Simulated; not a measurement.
# CH4AlCl2N: trial inputs and their diagnosis

Aim: try 3 inputs for CH4AlCl2N as typed, read how each ends, and find what has to change.

Computed with an electronic-structure code, Gaussian basis. Level: the settings change from run to run.

## (1) The geometry

The structure was relaxed beforehand with PBE0-D4 in a triple-zeta def2 set.

9 atoms, charge 0, spin multiplicity 1.

Atoms are counted from 1 here; the program's logs count them from 0.

Bond lengths: C1–N2 1.449 Å, C1–H6 1.092 Å, C1–H7 1.095 Å, C1–H8 1.095 Å, N2–Al3 1.748 Å, N2–H9 1.009 Å, Al3–Cl4 2.084 Å, Al3–Cl5 2.083 Å. Angles: N2–C1–H6 109.9°, N2–C1–H7 112.0°, N2–C1–H8 112.0°, H6–C1–H7 107.4°, H6–C1–H8 107.4°, H7–C1–H8 108.0°, C1–N2–Al3 128.6°, C1–N2–H9 112.6°, Al3–N2–H9 118.8°, N2–Al3–Cl4 120.0°, N2–Al3–Cl5 119.8°, Cl4–Al3–Cl5 120.2°.

## (2) Input 1

Contents of in.yaml:

```yaml
crystal:
  periodic: [false, false, false]
  atoms:
    - {symbol: C, position_ang: [-0.636088, -0.651383, 1.099666]}
    - {symbol: N, position_ang: [0.344691, 0.216029, 0.223107]}
    - {symbol: Al, position_ang: [0.439754, 0.488251, -1.411115]}
    - {symbol: Cl, position_ang: [-0.520990, -0.715802, -2.454298]}
    - {symbol: Cl, position_ang: [1.762093, 2.093502, -2.200052]}
    - {symbol: H, position_ang: [-1.195836, -1.143882, 0.304045]}
    - {symbol: H, position_ang: [-1.293828, -0.058504, 1.718876]}
    - {symbol: H, position_ang: [0.267843, -1.440723, 1.743837]}
    - {symbol: H, position_ang: [0.895017, 1.075756, 1.027816]}
basis:
  gaussian: {orbitals: "6-31++G**", fitting: {mean_field: cc-pVTZ-jkfit}}
hamiltonian: {xc: {name: wB97X}}
accuracy: high
relax: {f_tol: 0.0001, max_steps: 2}
output: {forces: true}
```

Started as:

```console
$ dft run in.yaml --threads 4 --pin off --events-out ev --progress --plain --max-ram 10444MiB
```

Log:

```text
Functional definition: wB97X
  name "wB97X"
  cite "Chai & Head-Gordon, J. Chem. Phys. 128, 084106 (2008) doi:10.1063/1.2834918"
  cite "Becke, J. Chem. Phys. 107, 8554 (1997) doi:10.1063/1.475007"
  parameter omega = 0.3/bohr
  parameter cx = 0.157706
  parameter cx1 = 0.726479
  parameter cx2 = 1.04760
  parameter cx3 = -5.70635
  parameter cx4 = 13.2794
  parameter css1 = -4.33879
  parameter css2 = 18.2308
  parameter css3 = -31.7430
  parameter css4 = 17.2901
  parameter cos1 = 2.37031
  parameter cos2 = -11.3995
  parameter cos3 = 6.58405
  parameter cos4 = -3.78132
  # The coefficients of nought are those of the uniform gas.
  exchange = spin_sum(e_x_unif_sr(omega)*poly(b97_u_x, 1 - cx, cx1, cx2, cx3, cx4)) + cx*exact_x_sr(omega)
      + exact_x_lr(omega)
  correlation = spin_sum(e_c_pw_same_spin*poly(b97_u_same, 1, css1, css2, css3, css4))
      + integral(e_c_pw_opposite_spin*poly(b97_u_opposite, 1, cos1, cos2, cos3, cos4))
641 factors; integrals over basis functions are off by at most 2.1e-1 eV
641 factors; integrals over basis functions are off by at most 5.6e-4 eV
mean field evaluation 1: about -34227.6618 eV, gradient 5.3e1 eV
mean field evaluation 2: about -34226.4565 eV, gradient 5.8e1 eV
mean field evaluation 4: about -34234.0133 eV, gradient 2.1e0 eV
mean field evaluation 8: about -34234.0307 eV, gradient 2.8e-2 eV
mean field evaluation 16: about -34234.0307 eV, gradient 6.7e-6 eV
mean field -34234.03066681 eV, -1258.0774223457 hartree, gradient 8.0e-8 eV, S^2 0.000000; 0 other end points of the search recorded, 0 dependent functions left out
the calculation of the forces begins
reference -34234.03066057 eV, -1258.0774221167 hartree; 32, 32 occupied and 99, 99 virtual orbitals, 641 factors
relax step   1: F+E_penalty+E_count = -34234.03066681 eV  Δ(F+E_penalty+E_count) = +0.000e0 eV  max|allowed force component| = 8.842e0 eV/Å  Δτ_max = 0.0000 Å  (33 SCF iters, accepted)
these checks for a lower state are left out or cut short: starts, cluster_reference, orbital_swaps, neighbouring_geometries, increment
641 factors; integrals over basis functions are off by at most 1.9e-1 eV
641 factors; integrals over basis functions are off by at most 5.1e-4 eV
mean field evaluation 32: about -34236.9776 eV, gradient 2.8e-8 eV
mean field -34236.97764089 eV, -1258.1857216458 hartree, gradient 2.8e-8 eV, S^2 0.000000; 0 other end points of the search recorded, 0 dependent functions left out
the calculation of the forces begins
reference -34236.97763455 eV, -1258.1857214128 hartree; 32, 32 occupied and 99, 99 virtual orbitals, 641 factors
relax step   2: F+E_penalty+E_count = -34236.97764089 eV  Δ(F+E_penalty+E_count) = -2.947e0 eV  max|allowed force component| = 3.807e0 eV/Å  Δτ_max = 0.1929 Å  (47 SCF iters, accepted)
Error: geometry relaxation did not converge after 2 steps: max|allowed force component| = 3.81e0 eV/Å (threshold 1.0e-4). Raise `relax.max_steps` over both its present limit and 2, loosen `relax.f_tol`, or start from a geometry closer to equilibrium. Where this run's directory can be resumed (`checkpoint.write`), a resume goes on for up to `relax.max_steps` more
```

Wall time 23 s (4 threads of Arm Neoverse V2, shared host); peak memory 0.63 GiB.

What is wrong: The run did not converge. The relaxation is allowed too few steps for its threshold. The start was also shaken off the relaxed geometry, so there is far to go. Cure: raise relax.max_steps.

## (3) Input 2

Contents of in.yaml:

```yaml
crystal:
  periodic: [false, false, false]
  atoms:
    - {symbol: C, position_ang: [-1.212638, -1.322912, 2.318682]}
    - {symbol: N, position_ang: [0.695149, 0.727379, 0.794433]}
    - {symbol: Al, position_ang: [1.170858, 1.201000, -2.993136]}
    - {symbol: Cl, position_ang: [-1.197212, -1.388036, -5.943480]}
    - {symbol: Cl, position_ang: [4.109080, 4.357427, -4.544641]}
    - {symbol: H, position_ang: [-2.418170, -2.656882, 0.726564]}
    - {symbol: H, position_ang: [-2.841058, -0.193024, 3.689656]}
    - {symbol: H, position_ang: [0.028274, -2.832802, 3.728691]}
    - {symbol: H, position_ang: [1.860420, 2.005771, 2.185610]}
basis:
  gaussian: {orbitals: def2-SVP}
hamiltonian: {xc: {name: HF}, pseudopotentials: {relativity: scalar}}
correlation: {method: ccsd_t}
accuracy: high
```

The command is unchanged.

Log:

```text
Functional definition: HF
  name "HF"
  cite "Fock, Z. Phys. 61, 126 (1930) doi:10.1007/BF01340294"
  parent pbe
  exchange = exact_x
  correlation = 0
1801 factors; integrals over basis functions are off by at most 4.1e-8 eV
mean field evaluation 1: about -34187.7284 eV, gradient 3.7e1 eV
mean field evaluation 2: about -34187.7627 eV, gradient 3.7e1 eV
mean field evaluation 4: about -34194.2051 eV, gradient 1.2e1 eV
mean field evaluation 8: about -34185.5558 eV, gradient 3.5e1 eV
mean field evaluation 16: about -34196.7725 eV, gradient 3.7e-1 eV
mean field evaluation 32: about -34196.7961 eV, gradient 1.1e-2 eV
mean field evaluation 64: about -34196.7880 eV, gradient 2.2e-1 eV
mean field evaluation 96: about -34196.6661 eV, gradient 3.9e0 eV
mean field evaluation 128: about -34196.5841 eV, gradient 5.5e0 eV
mean field evaluation 160: about -34196.7808 eV, gradient 3.8e-1 eV
mean field evaluation 192: about -34196.7902 eV, gradient 8.0e-3 eV
mean field evaluation 224: about -34196.7895 eV, gradient 7.6e-2 eV
mean field evaluation 256: about -34196.4989 eV, gradient 1.4e0 eV
mean field evaluation 288: about -34178.0874 eV, gradient 1.5e1 eV
mean field evaluation 320: about -34176.9166 eV, gradient 1.7e1 eV
mean field evaluation 352: about -34193.3262 eV, gradient 3.8e0 eV
mean field evaluation 384: about -34193.8931 eV, gradient 4.0e0 eV
mean field evaluation 416: about -34194.9640 eV, gradient 1.1e-1 eV
mean field evaluation 448: about -34189.4946 eV, gradient 7.1e-2 eV
mean field evaluation 480: about -34184.3726 eV, gradient 2.5e1 eV
mean field evaluation 512: about -34182.6001 eV, gradient 2.7e1 eV
mean field evaluation 544: about -34195.3028 eV, gradient 2.6e-3 eV
mean field -34196.79613792 eV, -1256.7090786477 hartree, gradient 2.8e-8 eV, S^2 0.000000; 14 other end points of the search recorded, 0 dependent functions left out; unrestricted orbitals would lower it
mean field evaluation 576: about -34212.5641 eV, gradient 2.0e-2 eV
mean field evaluation 608: about -34196.7720 eV, gradient 9.3e-2 eV
mean field evaluation 640: about -34212.5713 eV, gradient 1.3e-2 eV
mean field evaluation 672: about -34211.9925 eV, gradient 3.5e-2 eV
mean field evaluation 704: about -34196.4395 eV, gradient 2.0e1 eV
mean field evaluation 736: about -34111.0477 eV, gradient 5.2e1 eV
mean field evaluation 768: about -34214.2403 eV, gradient 5.1e-3 eV
mean field evaluation 800: about -34196.7961 eV, gradient 5.1e-3 eV
mean field evaluation 832: about -34213.3528 eV, gradient 4.5e0 eV
mean field evaluation 864: about -34214.2367 eV, gradient 1.6e-1 eV
mean field evaluation 896: about -34213.4811 eV, gradient 2.0e0 eV
mean field evaluation 928: about -34213.9079 eV, gradient 4.2e-1 eV
mean field evaluation 960: about -34214.1608 eV, gradient 1.2e-1 eV
mean field evaluation 992: about -34214.0278 eV, gradient 1.3e-1 eV
mean field evaluation 1024: about -34214.2180 eV, gradient 6.7e-2 eV
mean field evaluation 1056: about -34199.8931 eV, gradient 2.3e1 eV
mean field evaluation 1088: about -34214.1405 eV, gradient 7.5e-1 eV
mean field evaluation 1120: about -34195.0887 eV, gradient 7.7e0 eV
mean field evaluation 1152: about -34196.7890 eV, gradient 3.6e-2 eV
determinant -34196.79613792 eV, -1256.7090786477 hartree, with singles and doubles -34220.38615307 eV, -1257.5759957144 hartree
determinant -34196.79015815 eV, -1256.7088588953 hartree, with singles and doubles -34220.39122633 eV, -1257.5761821533 hartree
determinant -34195.30275134 eV, -1256.6541977031 hartree, with no singles and doubles
determinant -34194.96206278 eV, -1256.6416776294 hartree, with no singles and doubles
```

Run time: 1.8 min. Hardware: 4 threads of Arm Neoverse V2, shared host.

Diagnosis: Time ran out. The geometry is stretched to more than twice its size. The shortest distance is 2.22 Å (N2–H9), against 1.01 Å in the relaxed molecule. Fix: use the relaxed coordinates.

## (4) Input 3

Contents of in.yaml:

```yaml
crystal:
  periodic: [false, false, false]
  atoms:
    - {symbol: C, position_ang: [-0.551199, -0.601323, 1.053946]}
    - {symbol: N, position_ang: [0.315977, 0.330627, 0.361106]}
    - {symbol: Al, position_ang: [0.532208, 0.545909, -1.360516]}
    - {symbol: Cl, position_ang: [-0.544187, -0.630925, -2.701582]}
    - {symbol: Cl, position_ang: [1.867763, 1.980649, -2.065746]}
    - {symbol: H, position_ang: [-1.099168, -1.207674, 0.330256]}
    - {symbol: H, position_ang: [-1.291390, -0.087738, 1.677117]}
    - {symbol: H, position_ang: [0.012852, -1.287637, 1.694859]}
    - {symbol: H, position_ang: [0.845645, 0.911714, 0.993459]}
basis:
  gaussian: {orbitals: aug-cc-pVTZ, final_grid: {core_spheres: 8, valence_spheres: 7, degree: 23}}
total_charge: -2
hamiltonian: {xc: {name: B97M-V}}
```

Same command.

Log (excerpt; [...] marks lines left out):

```text
Functional definition: B97M-V
  name "B97M-V"
  cite "Mardirossian & Head-Gordon, J. Chem. Phys. 142, 074111 (2015) doi:10.1063/1.4907719"
  cite "Becke, J. Chem. Phys. 107, 8554 (1997) doi:10.1063/1.475007"
  cite "Vydrov & Van Voorhis, J. Chem. Phys. 133, 244103 (2010) doi:10.1063/1.3521275"
  # Of w^i u^j: cxij and so on, Table III.
[...]
  gx(w, u) = cx00 + cx01*u + cx02*u^2 + (cx10 + cx11*u)*w
  gss(w, u) = css00 + css02*u^2 + css10*w + (css32*w^3 + css42*w^4)*u^2
  gos(w, u) = cos00 + cos01*u + cos03*u^3 + cos10*w + cos32*w^3*u^2
[...]
      + integral(e_c_pw_mod_opposite_spin*gos(b97_w_opposite, b97_u_opposite)) + vv10(b, c)
1698 factors; their error is unknown
[...]
a density is far from that of the atoms, so the factors are made again for it
1971 factors; integrals over basis functions are off by at most 6.0e-4 eV
mean field -34231.05930839 eV, -1257.9682269381 hartree, gradient 2.2e-5 eV, S^2 0.000000; 0 other end points of the search recorded, 0 dependent functions left out
reference -34231.05937743 eV, -1257.9682294751 hartree; 33, 33 occupied and 301, 301 virtual orbitals, 1971 factors
Total energy: -34231.05937743 eV, -1257.9682294751 hartree
```

Run time: 86 s. Hardware: 4 threads of Arm Neoverse V2, shared host; peak memory 1.6 GiB.

**Diagnosis.** It ended without an error, which proves nothing about the input. The charge is far from anything that the molecule holds. It asks for charge -2; the species has 0. Its energy belongs to another ion. Fix: type the charge that the molecule really has.

## (5) Summary

```csv
input,level,ended,cause,time
1,wB97X/6-31++G**,not converged,the relaxation is allowed too few steps for its threshold,23 s
2,CCSD(T)/def2-SVP,timeout,the geometry is stretched to more than twice its size,1.8 min
3,B97M-V/aug-cc-pVTZ,converged,the charge is far from anything that the molecule holds,86 s
```

**Reading.** 1 not converged, 1 timeout, 1 converged. The dangerous case is the input that converges on a wrong geometry, charge, spin, basis or grid: often only a look at the input shows it.
